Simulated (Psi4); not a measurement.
# H2 (hydrogen) at CCSD(T)/cc-pVDZ (sweep point 5)

Aim: the vertical singlet–triplet gap of H2 (hydrogen) at CCSD(T)/cc-pVDZ (sweep point 5), from 2 runs. 

The results are computed with Psi4 1.11.

**Experimental background.**

H₂ is two protons held by a single σ bond made of one electron pair, and its light nuclei make zero-point motion and isotopic mass matter in almost every measured energy. Coulomb explosion imaging of a supersonic jet gives an equilibrium distance of 1.34 a.u., from a Morse fit to the measured potential [9]. This is unusually short against the accepted value of about 1.4 a.u. and is a poor test of a calculated bond length.

The strength of the bond has been measured very precisely in D₂. Laser spectroscopy of a supersonic beam gives an adiabatic ionization energy of 124745.39374 ± 0.00003 cm⁻¹ between rovibrational ground levels, and a thermochemical cycle then gives D₀ = 36748.36228 ± 0.00003 cm⁻¹ for the centroid of the N = 0 level [5]. The static well depth of D₂ is greater than D₀ by the zero-point energy, roughly 0.19 eV. The static adiabatic ionization energy lies above the measured one by roughly 0.09 eV, because the ion is more weakly bound and has less zero-point energy.

Rotation of H₂ appears in the Raman spectrum of para-enriched gas at about 3 bar and room temperature, with lines at 355 (J = 0→2), 586 (1→3), 812 (2→4) and 1032 cm⁻¹ (3→5) [6]. High in the ground-state well, the v = 11 levels of H₂ with J = 1, 3, 4 and 5 lie at 32937.7554 ± 0.0016, 33186.4791 ± 0.0016, 33380.1025 ± 0.0033 and 33615.5371 ± 0.0018 cm⁻¹ above v = 0, J = 0; they were extracted from two-photon EF–X transitions using known EF level energies [7]. They test the anharmonic part of the potential, not a harmonic frequency.

Electronic excitation weakens the bond. In VUV absorption of D₂, the B state has its v = 0 and v = 1 levels (J = 0) at 90633.47 and 91575.79 cm⁻¹ above the ground level, each ± 0.03 cm⁻¹ [4], a much smaller vibrational spacing than in the ground state. The C ¹Πᵤ⁻ level with v = 0, J = 1 lies at 99424.672 ± 0.006 cm⁻¹, an earlier laser value quoted in [4]. The Q(1) line of the D–X (0,0) band of D₂ is at 113162.66 ± 0.06 cm⁻¹ [8].

Electron energy loss shows broader envelopes. Fits averaged over beam energies of 14–25 keV put the main excitation peak at 12.67 ± 0.02 eV in H₂ and 12.80 ± 0.04 eV in D₂, for gas at about 30 K [2]. A fit with three excitation peaks at 18.6 keV, on gas with 96 % D₂, gives 11.793 ± 0.020, 12.730 ± 0.005 and 14.875 ± 0.011 eV [3]. The two D₂ values near 12.8 eV are not the same quantity: the first is the only excitation peak in its fit, the second is one of three.

The closed shell interacts only weakly with rare gases. At room temperature, the second virial coefficient of the deuteron shielding of dilute D₂, after subtraction of an estimated bulk susceptibility term, is −0.55 ± 0.20 in He, 0.27 ± 0.09 in Ne and −3.78 ± 0.62 ppm mL/mol in Ar [1]. The Ne value is a small difference of two large terms and is opposite in sign to the calculated −0.38 ppm mL/mol, so its sign is not secure.

Sources

[1] "Weak intermolecular interactions in gas-phase NMR" (2011, arXiv:1107.5261)
[2] "Electron scattering on hydrogen and deuterium molecules at 14-25 keV by the "Troitsk nu-mass" experiment" (2016, arXiv:1603.04243)
[3] "Precision measurement of the electron energy-loss function in tritium and deuterium gas for the KATRIN experiment" (2021, arXiv:2105.06930)
[4] "VUV Fourier-transform absorption study of the Lyman and Werner bands in D2" (2012, arXiv:1204.3024)
[5] "Improved Ionization and Dissociation Energies of the Deuterium Molecule" (2022, arXiv:2202.00532)
[6] "Reconversion of Parahydrogen Gas in Surfactant-Coated Glass NMR Tubes" (2023, doi:10.3390/molecules28052329)
[7] "Precision measurements and test of molecular theory in highly excited vibrational states of H2 (v = 11)" (2016, doi:10.1007/s00340-016-6570-1)
[8] "VUV Spectroscopic Study of the D^1\Pi State of Molecular Deuterium" (2013, arXiv:1301.0415)
[9] "Determination of the He-He, Ne-Ne, Ar-Ar, and H$_{2}$ interaction potential by wave function imaging" (2018, arXiv:1802.02787)

The runs below aren't set against these values.

## Step 1: The system as given

H2: 2 atoms, total charge 0, spin state singlet. SMILES: `[H][H]`. Geometry: relaxed at PBE0-D4/def2-TZVP.

Bond lengths: H1–H2 0.746 Å.

## Step 2: A single-point energy at CCSD(T)/cc-pVDZ (sweep point 5)

h2.py reads:

```python
import psi4

psi4.set_memory(1600000000)
psi4.set_num_threads(1)
psi4.set_output_file('output.dat', False)

m = psi4.geometry("""
0 1
H      0.319300    -0.099200     0.165500
H     -0.319300     0.099200    -0.165500
symmetry c1
""")

psi4.set_options({
    'basis': 'cc-pVDZ',
    'reference': 'rhf',
    'puream': True,
    'scf_type': 'pk',
    'num_frozen_docc': 0,
})

E, wfn = psi4.energy('ccsd(t)', return_wfn=True)
print('E =', round(E, 9))
```

The run is started by

```
$ python h2.py
```

output.dat:

```text
[...]
  Running in c1 symmetry.
[...]
  Nuclear repulsion =    0.709214241018519
[...]
  Multiplicity = 1
[...]
  Nalpha       = 1
  Nbeta        = 1
[...]
    Number of basis functions: 10
[...]
   @RHF iter   1:    -1.12610886532057   -2.75732e-01   4.83533e-03 DIIS/ADIIS
[...]
   @RHF iter   5:    -1.12874376681059   -5.51421e-11   1.33423e-09 DIIS
[...]
    Orbital Energies [Eh]
    ---------------------
    Doubly Occupied:
       1A     -0.590560
    Virtual:
       2A      0.196259     3A      0.480798     4A      0.932926
       5A      1.292229     6A      1.292229     7A      1.951067
       8A      2.039343     9A      2.039343    10A      3.573245
    Final Occupation by Irrep:
              A
    DOCC [     1 ]
    NA   [     1 ]
[...]
  @RHF Final Energy:    -1.12874376681059
   => Energetics <=
    Nuclear Repulsion Energy =              0.7092142410185193
    One-Electron Energy =                  -2.4947960300693253
    Two-Electron Energy =                   0.6568380222402195
    Total Energy =                         -1.1287437668105866
[...]
 Multipole Moments:
 ------------------------------------------------------------------------------------
     Multipole            Electronic (a.u.)      Nuclear  (a.u.)        Total (a.u.)
 ------------------------------------------------------------------------------------
 L = 1.  Multiply by 2.5417464519 to convert [e a0] to [Debye]
 Dipole X            :          0.0000000            0.0000000            0.0000000
 Dipole Y            :          0.0000000            0.0000000            0.0000000
 Dipole Z            :         -0.0000000            0.0000000           -0.0000000
 Magnitude           :                                                    0.0000000
[...]
      * MP2 total energy                      =   -1.155170906470319
[...]
      * CCSD total energy                     =   -1.163526212201749
[...]
      * CCSD(T) total energy                  =   -1.163526212201749
```

On the terminal:

```text
E = -1.163526212
```

Run time: 1.4 s. Hardware: 1 thread of Intel Xeon 6975P-C (Granite Rapids), shared host; peak memory 0.18 GiB.

## Step 3: The triplet at the same level

calc.py reads:

```python
import psi4

psi4.set_memory(1600000000)
psi4.set_num_threads(1)
psi4.core.set_output_file('run.log', False)

mol = psi4.geometry("""
0 3
H      0.319300    -0.099200     0.165500
H     -0.319300     0.099200    -0.165500
symmetry c1
""")

options = {'reference': 'uhf', 'puream': True, 'scf_type': 'pk', 'num_frozen_docc': 0, 'maxiter': 150}
psi4.set_options(options)

E, wfn = psi4.energy("ccsd(t)/cc-pVDZ", molecule=mol, return_wfn=True)
print(f'ccsd(t)/cc-pVDZ energy: {E:.10f} Eh')
```

The run is started by

```
$ python calc.py
```

run.log:

```text
[...]
  Running in c1 symmetry.
[...]
  Nuclear repulsion =    0.709214241018519
[...]
  Multiplicity = 3
[...]
  Nalpha       = 2
  Nbeta        = 0
[...]
    Number of basis functions: 10
[...]
   @UHF iter   1:    -0.73902541691083    1.11351e-01   1.57610e-02 DIIS/ADIIS
[...]
   @UHF iter   7:    -0.76979303462800   -4.29612e-12   9.61555e-10 DIIS
[...]
   @S^2 Observed:                2.000000000E+00
[...]
    Orbital Energies [Eh]
    ---------------------
    Alpha Occupied:
       1A     -0.888722     2A     -0.209101
    Alpha Virtual:
       3A      0.356951     4A      0.712384     5A      1.091350
       6A      1.091350     7A      1.743149     8A      1.861672
       9A      1.861672    10A      3.380580
    Beta Occupied:
    Beta Virtual:
[...]
  @UHF Final Energy:    -0.76979303462800
   => Energetics <=
    Nuclear Repulsion Energy =              0.7092142410185193
    One-Electron Energy =                  -1.8601908685442092
    Two-Electron Energy =                   0.3811835928976950
    Total Energy =                         -0.7697930346279951
  UHF NO Occupations:
  HONO-1 :    1  A 1.0000000
  HONO-0 :    2  A 1.0000000
[...]
 Multipole Moments:
 ------------------------------------------------------------------------------------
     Multipole            Electronic (a.u.)      Nuclear  (a.u.)        Total (a.u.)
 ------------------------------------------------------------------------------------
 L = 1.  Multiply by 2.5417464519 to convert [e a0] to [Debye]
 Dipole X            :         -0.0000000            0.0000000           -0.0000000
 Dipole Y            :          0.0000000            0.0000000            0.0000000
 Dipole Z            :         -0.0000000            0.0000000           -0.0000000
 Magnitude           :                                                    0.0000000
[...]
      * MP2 total energy                      =   -0.772861817367716
[...]
      * CCSD total energy                     =   -0.774002705572220
[...]
      * CCSD(T) total energy                     =   -0.774002705572220
```

Standard output:

```text
ccsd(t)/cc-pVDZ energy: -0.7740027056 Eh
```

It took 1.3 s on 1 thread of Intel Xeon 6975P-C (Granite Rapids), shared host; peak memory 0.18 GiB.

## Step 4: What came out

Level: CCSD(T)/cc-pVDZ (sweep point 5).

```
                                                           quantity        value
                                              singlet: total energy  -1.16353 Eh
                       singlet: HOMO energy (Hartree–Fock orbitals)    -16.07 eV
                       singlet: LUMO energy (Hartree–Fock orbitals)      5.34 eV
                     singlet: HOMO–LUMO gap (Hartree–Fock orbitals)     21.41 eV
                                        singlet: correlation energy    -34.8 mEh
                                            singlet: (T) correction     0.00 mEh
                                             singlet: T1 diagnostic        0.005
                                              triplet: total energy  -0.77400 Eh
triplet: HOMO energy (Hartree–Fock orbitals) (highest over α and β)     -5.69 eV
                                        triplet: correlation energy     -4.2 mEh
                         triplet: ⟨S²⟩ of the reference determinant        2.000
                                             triplet: T1 diagnostic        0.001
                   vertical energy of the triplet above the singlet    10.599 eV
```

What this shows: At this shape the triplet lies 10.60 eV (244 kcal/mol) above the singlet. The triples (singlet) make up 0.0 % of the correlation energy.
